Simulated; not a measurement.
**B2FH5Si: a spread of methods and bases**

Aim: run B2FH5Si under a spread of inputs, and see what each costs and gives.

Program: an electronic-structure code, Gaussian basis. Level of theory: the settings change from run to run. These are calculated values, not measurements.

## Step 1: The geometry

The structure was relaxed beforehand with PBE0-D4 in a triple-zeta def2 set.

9 atoms, charge 0, spin multiplicity 1.

Atoms are counted from 1 here; the program's logs count them from 0.

Bond lengths: B1–B2 1.559 Å, B1–Si4 2.047 Å, B1–H5 1.205 Å, B1–H6 1.205 Å, B2–F3 1.262 Å, Si4–H7 1.492 Å, Si4–H8 1.492 Å, Si4–H9 1.488 Å. Angles: B2–B1–Si4 96.0°, B2–B1–H5 112.1°, B2–B1–H6 112.0°, Si4–B1–H5 107.6°, Si4–B1–H6 107.6°, H5–B1–H6 118.8°, B1–B2–F3 172.8°, B1–Si4–H7 113.4°, B1–Si4–H8 113.4°, B1–Si4–H9 108.0°, H7–Si4–H8 106.5°, H7–Si4–H9 107.7°, H8–Si4–H9 107.7°.

## Step 2: LC-wPBE/x2c-TZVPPall

Options: density fitting with def2-universal-jkfit.

Contents of in.yaml:

```yaml
crystal:
  periodic: [false, false, false]
  atoms:
    - {symbol: B, position_ang: [-0.085193, 0.840634, -0.607453]}
    - {symbol: B, position_ang: [0.793173, -0.141621, -1.441240]}
    - {symbol: F, position_ang: [1.489545, -1.036299, -1.994576]}
    - {symbol: Si, position_ang: [-0.311902, -0.394625, 1.009353]}
    - {symbol: H, position_ang: [0.536495, 1.806614, -0.244463]}
    - {symbol: H, position_ang: [-1.173172, 1.000896, -1.099590]}
    - {symbol: H, position_ang: [0.978999, -0.750234, 1.667479]}
    - {symbol: H, position_ang: [-0.987470, -1.683423, 0.679547]}
    - {symbol: H, position_ang: [-1.152175, 0.311959, 2.013944]}
basis:
  gaussian: {orbitals: x2c-TZVPPall, fitting: {mean_field: def2-universal-jkfit}}
hamiltonian: {xc: {name: LC-wPBE}}
output: {forces: true}
```

Launch:

```
> dft run in.yaml --threads 2 --pin off --events-out ev --progress --plain --max-ram 4352MiB
```

The log of the run, cut to the lines that bear on the results:

```text
Functional definition: LC-wPBE
  name "LC-wPBE"
  cite "Vydrov & Scuseria, J. Chem. Phys. 125, 234109 (2006) doi:10.1063/1.2409292"
  cite "Heyd & Scuseria, J. Chem. Phys. 120, 7274 (2004) doi:10.1063/1.1668634"
  cite "Ernzerhof & Perdew, J. Chem. Phys. 109, 3313 (1998) doi:10.1063/1.476928"
  cite "Perdew, Burke & Ernzerhof, Phys. Rev. Lett. 77, 3865 (1996) doi:10.1103/PhysRevLett.77.3865"
  parent pbe
[...]
445 factors; integrals over basis functions are off by at most 1.7e0 eV
445 factors; integrals over basis functions are off by at most 9.7e-5 eV
[...]
mean field -12044.56207084 eV, -442.6294920059 hartree, gradient 3.5e-5 eV, S^2 0.000000; 0 other end points of the search recorded, 0 dependent functions left out
[...]
reference -12044.56207084 eV, -442.6294920062 hartree; 19, 19 occupied and 186, 186 virtual orbitals, 445 factors
Total energy: -12044.56207084 eV, -442.6294920062 hartree
Relativity: scalar
Atom 0 at    -0.085193     0.840634    -0.607453 Å, force    -0.033547    -0.036940     0.101419 eV/Å
Atom 1 at     0.793173    -0.141621    -1.441240 Å, force    -0.038288     0.023323     0.055689 eV/Å
Atom 2 at     1.489545    -1.036299    -1.994576 Å, force    -0.005259     0.022080    -0.010379 eV/Å
Atom 3 at    -0.311902    -0.394625     1.009353 Å, force    -0.016283     0.088714    -0.051689 eV/Å
Atom 4 at     0.536495     1.806614    -0.244463 Å, force    -0.041039    -0.096224    -0.037298 eV/Å
Atom 5 at    -1.173172     1.000896    -1.099590 Å, force     0.101599    -0.029391     0.034569 eV/Å
Atom 6 at     0.978999    -0.750234     1.667479 Å, force    -0.079659     0.016191    -0.038869 eV/Å
Atom 7 at    -0.987470    -1.683423     0.679547 Å, force     0.043940     0.075016     0.023301 eV/Å
Atom 8 at    -1.152175     0.311959     2.013944 Å, force     0.068535    -0.062769    -0.076742 eV/Å
Dipole moment:     0.281753    -0.212108    -0.364408 e Å
```

Run time: 3.2 s. Hardware: 2 threads of Arm Neoverse V1, shared host; peak memory 0.33 GiB.

Largest force 0.121 eV/Å, dipole 2.44 D.

## Step 3: revPBE/cc-pVTZ-DK

Options: D3(BJ) dispersion.

Changes to in.yaml since step 2:

```diff
@@ -13,4 +13,4 @@
 basis:
-  gaussian: {orbitals: x2c-TZVPPall, fitting: {mean_field: def2-universal-jkfit}}
-hamiltonian: {xc: {name: LC-wPBE}}
+  gaussian: {orbitals: cc-pVTZ-DK}
+hamiltonian: {xc: {name: revPBE}, dispersion: d3bj}
 output: {forces: true}
```

Same command.

The log of the run, cut to the lines that bear on the results:

```text
Functional definition: revPBE
  name "revPBE"
  cite "Zhang & Yang, Phys. Rev. Lett. 80, 890 (1998) doi:10.1103/PhysRevLett.80.890"
  cite "Perdew, Burke & Ernzerhof, Phys. Rev. Lett. 77, 3865 (1996) doi:10.1103/PhysRevLett.77.3865"
[...]
1141 factors; their error is unknown
[...]
mean field -12046.72792469 eV, -442.7090856667 hartree, gradient 3.2e-5 eV, S^2 0.000000; 0 other end points of the search recorded, 0 dependent functions left out
[...]
reference -12046.72797845 eV, -442.7090876425 hartree; 19, 19 occupied and 175, 175 virtual orbitals, 1141 factors
Total energy: -12047.15295394 eV, -442.7247052037 hartree
Relativity: scalar
Atom 0 at    -0.085193     0.840634    -0.607453 Å, force    -0.003697     0.068649    -0.056831 eV/Å
Atom 1 at     0.793173    -0.141621    -1.441240 Å, force    -0.421764     0.580948     0.299662 eV/Å
Atom 2 at     1.489545    -1.036299    -1.994576 Å, force     0.542484    -0.698887    -0.429469 eV/Å
Atom 3 at    -0.311902    -0.394625     1.009353 Å, force     0.008084    -0.012482    -0.004690 eV/Å
Atom 4 at     0.536495     1.806614    -0.244463 Å, force     0.056010     0.137731     0.039160 eV/Å
Atom 5 at    -1.173172     1.000896    -1.099590 Å, force    -0.135007     0.047402    -0.055988 eV/Å
Atom 6 at     0.978999    -0.750234     1.667479 Å, force     0.178591    -0.048182     0.094462 eV/Å
Atom 7 at    -0.987470    -1.683423     0.679547 Å, force    -0.096675    -0.178523    -0.043637 eV/Å
Atom 8 at    -1.152175     0.311959     2.013944 Å, force    -0.128027     0.103344     0.157331 eV/Å
Dipole moment:     0.250624    -0.187522    -0.325336 e Å
```

Wall time 2.9 s (2 threads of Arm Neoverse V1, shared host).

Largest force 0.983 eV/Å, dipole 2.17 D.

## Step 4: B97/6-31G

This run has coordinates scaled by 1.25, a grid of angular degree 11, finite nuclei, high accuracy.

Contents of in.yaml:

```yaml
crystal:
  periodic: [false, false, false]
  atoms:
    - {symbol: B, position_ang: [-0.106491, 1.050792, -0.759316]}
    - {symbol: B, position_ang: [0.991466, -0.177027, -1.801550]}
    - {symbol: F, position_ang: [1.861931, -1.295374, -2.493220]}
    - {symbol: Si, position_ang: [-0.389877, -0.493281, 1.261692]}
    - {symbol: H, position_ang: [0.670618, 2.258267, -0.305579]}
    - {symbol: H, position_ang: [-1.466465, 1.251120, -1.374487]}
    - {symbol: H, position_ang: [1.223748, -0.937793, 2.084348]}
    - {symbol: H, position_ang: [-1.234337, -2.104279, 0.849434]}
    - {symbol: H, position_ang: [-1.440219, 0.389949, 2.517430]}
basis:
  gaussian: {orbitals: 6-31G, final_grid: {core_spheres: 5, valence_spheres: 4, degree: 11}, nuclear_model: gaussian}
hamiltonian: {xc: {name: B97}}
accuracy: high
output: {forces: true}
```

Same command.

The log of the run, cut to the lines that bear on the results:

```text
Functional definition: B97
  name "B97"
  cite "Becke, J. Chem. Phys. 107, 8554 (1997) doi:10.1063/1.475007"
[...]
      + integral(e_c_pw_opposite_spin*poly(b97_u_opposite, cos0, cos1, cos2))
1223 factors; integrals over basis functions are off by at most 4.0e-9 eV
[...]
mean field -12017.98306773 eV, -441.6527316575 hartree, gradient 7.1e-8 eV, S^2 0.000000; 0 other end points of the search recorded, 0 dependent functions left out
[...]
reference -12017.98306882 eV, -441.6527316977 hartree; 19, 19 occupied and 31, 31 virtual orbitals, 1223 factors
Total energy: -12017.98306882 eV, -441.6527316977 hartree
Atom 0 at    -0.106491     1.050792    -0.759316 Å, force    -0.109996     0.389661    -0.155032 eV/Å
Atom 1 at     0.991466    -0.177027    -1.801550 Å, force     1.389917    -1.966838    -0.935095 eV/Å
Atom 2 at     1.861931    -1.295374    -2.493220 Å, force    -3.220075     4.035589     2.653534 eV/Å
Atom 3 at    -0.389877    -0.493281     1.261692 Å, force    -0.083982    -0.621854     0.754002 eV/Å
Atom 4 at     0.670618     2.258267    -0.305579 Å, force    -1.689087    -2.946508    -1.194465 eV/Å
Atom 5 at    -1.466465     1.251120    -1.374487 Å, force     3.302324    -0.592718     1.303102 eV/Å
Atom 6 at     1.223748    -0.937793     2.084348 Å, force    -2.415899     0.650597    -1.189587 eV/Å
Atom 7 at    -1.234337    -2.104279     0.849434 Å, force     1.245114     2.387042     0.649646 eV/Å
Atom 8 at    -1.440219     0.389949     2.517430 Å, force     1.581684    -1.334973    -1.886105 eV/Å
Dipole moment:     0.155623     0.027886    -0.337341 e Å
```

It took 1.4 s on 2 threads of Arm Neoverse V1, shared host.

Largest force 5.805 eV/Å, dipole 1.79 D.

## Step 5: wB97X/ANO-RCC-VTZP

Set apart from the defaults: charge -1, multiplicity 2, restricted open-shell orbitals, finite nuclei.

Contents of in.yaml:

```yaml
crystal:
  periodic: [false, false, false]
  atoms:
    - {symbol: B, position_ang: [-0.085193, 0.840634, -0.607453]}
    - {symbol: B, position_ang: [0.793173, -0.141621, -1.441240]}
    - {symbol: F, position_ang: [1.489545, -1.036299, -1.994576]}
    - {symbol: Si, position_ang: [-0.311902, -0.394625, 1.009353]}
    - {symbol: H, position_ang: [0.536495, 1.806614, -0.244463]}
    - {symbol: H, position_ang: [-1.173172, 1.000896, -1.099590]}
    - {symbol: H, position_ang: [0.978999, -0.750234, 1.667479]}
    - {symbol: H, position_ang: [-0.987470, -1.683423, 0.679547]}
    - {symbol: H, position_ang: [-1.152175, 0.311959, 2.013944]}
basis:
  gaussian: {orbitals: ANO-RCC-VTZP, nuclear_model: gaussian}
total_charge: -1
magnetization: {spin_polarized: false, initial_magnetization: 1}
hamiltonian: {xc: {name: wB97X}}
output: {forces: true}
```

The command is unchanged.

The log of the run, cut to the lines that bear on the results:

```text
Functional definition: wB97X
  name "wB97X"
  cite "Chai & Head-Gordon, J. Chem. Phys. 128, 084106 (2008) doi:10.1063/1.2834918"
  cite "Becke, J. Chem. Phys. 107, 8554 (1997) doi:10.1063/1.475007"
[...]
  # The coefficients of nought are those of the uniform gas.
[...]
      + exact_x_lr(omega)
[...]
      + integral(e_c_pw_opposite_spin*poly(b97_u_opposite, 1, cos1, cos2, cos3, cos4))
1398 factors; their error is unknown
375 factors; integrals over basis functions are off by at most 9.8e-6 eV
[...]
mean field -12048.18008323 eV, -442.7624515091 hartree, gradient 7.5e-6 eV, S^2 0.750000; 6 other end points of the search recorded, 0 dependent functions left out
[...]
reference -12048.18003457 eV, -442.7624497208 hartree; 20, 19 occupied and 174, 175 virtual orbitals, 1398 factors
Total energy: -12048.18003457 eV, -442.7624497208 hartree
Relativity: scalar
Atom 0 at    -0.085193     0.840634    -0.607453 Å, force    -0.391123     0.139216     0.635115 eV/Å
Atom 1 at     0.793173    -0.141621    -1.441240 Å, force    -1.106558     1.354152     0.968396 eV/Å
Atom 2 at     1.489545    -1.036299    -1.994576 Å, force     2.446293    -3.048102    -2.040448 eV/Å
Atom 3 at    -0.311902    -0.394625     1.009353 Å, force     0.151352     0.896884    -1.140839 eV/Å
Atom 4 at     0.536495     1.806614    -0.244463 Å, force    -0.207563     0.693212     0.441441 eV/Å
Atom 5 at    -1.173172     1.000896    -1.099590 Å, force    -0.673073     0.482070     0.212832 eV/Å
Atom 6 at     0.978999    -0.750234     1.667479 Å, force    -0.006939    -0.138608     0.279878 eV/Å
Atom 7 at    -0.987470    -1.683423     0.679547 Å, force    -0.098167    -0.182439     0.232664 eV/Å
Atom 8 at    -1.152175     0.311959     2.013944 Å, force    -0.114222    -0.196384     0.410961 eV/Å
Dipole moment:     0.237263    -0.528813     0.021796 e Å
```

Run time: 91 s. Hardware: 2 threads of Arm Neoverse V1, shared host; peak memory 1.1 GiB.

Largest force 4.409 eV/Å.

(Continued in part 2 of 2.)
